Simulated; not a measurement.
# Br²⁺ in [Ar] 3d10 4s2 4p3: an all-electron calculation

Aim: the levels, the sizes of the orbitals and the parts of the energy of the bromine ion Br2+.

The numbers are computed with a radial shooting solver on a logarithmic mesh, Libxc functionals (scalar-relativistic Kohn-Sham, exchange-only PBE, spin-polarised, spherical densities, finite nucleus; open shells are filled with parallel spins first), except any that are marked as measured or tabulated.

## 1. The atom as given

| Quantity | Value |
| --- | --- |
| element | bromine (Z = 35) |
| charge | +2 |
| electrons | 33 |
| configuration | [Ar] 3d10 4s2 4p3 |
| nuclear rms radius | 4.1629 fm |

Outer shells as boxes (Hund's rule):

Br²⁺
```
[Ar] core
3d [↑↓][↑↓][↑↓][↑↓][↑↓]
4s [↑↓]
4p [↑ ][↑ ][↑ ]
```

## 2. The run

Settings of this run:

```text
Z 35
configuration [Ar] 3d10 4s2 4p3
relativity scalar-relativistic
functional pbe,
spin polarised
nucleus finite rms 4.1629 fm
c 137.035999084
```

Launch:

```
$ python run_ks.py task.json out
```

All runs below come from this command, one after another.

What does the calculation give?

The runs gave:

| quantity | value |
| --- | --- |
| total energy | -2603.57772 hartree |
| exchange-correlation share of it | 3.45 % |
| −T/E | 1.0222 |
| highest occupied level | 4p up, -28.606 eV |
| most extended occupied level | 4p up, <r> = 1.85 bohr |
| radius at density 0.001 e/bohr³ | 3.55 bohr |
| maxima of the radial density | 3 |
| ionisation energy, NIST | 34.87 (exp.) eV |

The radial density shows 3 maxima for 4 occupied principal shells; where shells overlap, one shows as a shoulder or not at all. −T/E is 1.022: with relativity the kinetic term as defined here no longer equals −E. Minus the highest eigenvalue, 28.606 eV, is 82 % of the tabulated ionisation energy (34.87 eV); the potential of a semilocal functional falls off too fast, so its top eigenvalue is too shallow. Open shells are spherical and high-spin; term and fine-structure splittings are not resolved.

**Sources of the measured values.**

From NIST: ionisation energy of Br²⁺ 34.871 ± 0.019 eV.

The run behind this took 0.25 s (wall time) on one thread (processor not recorded).
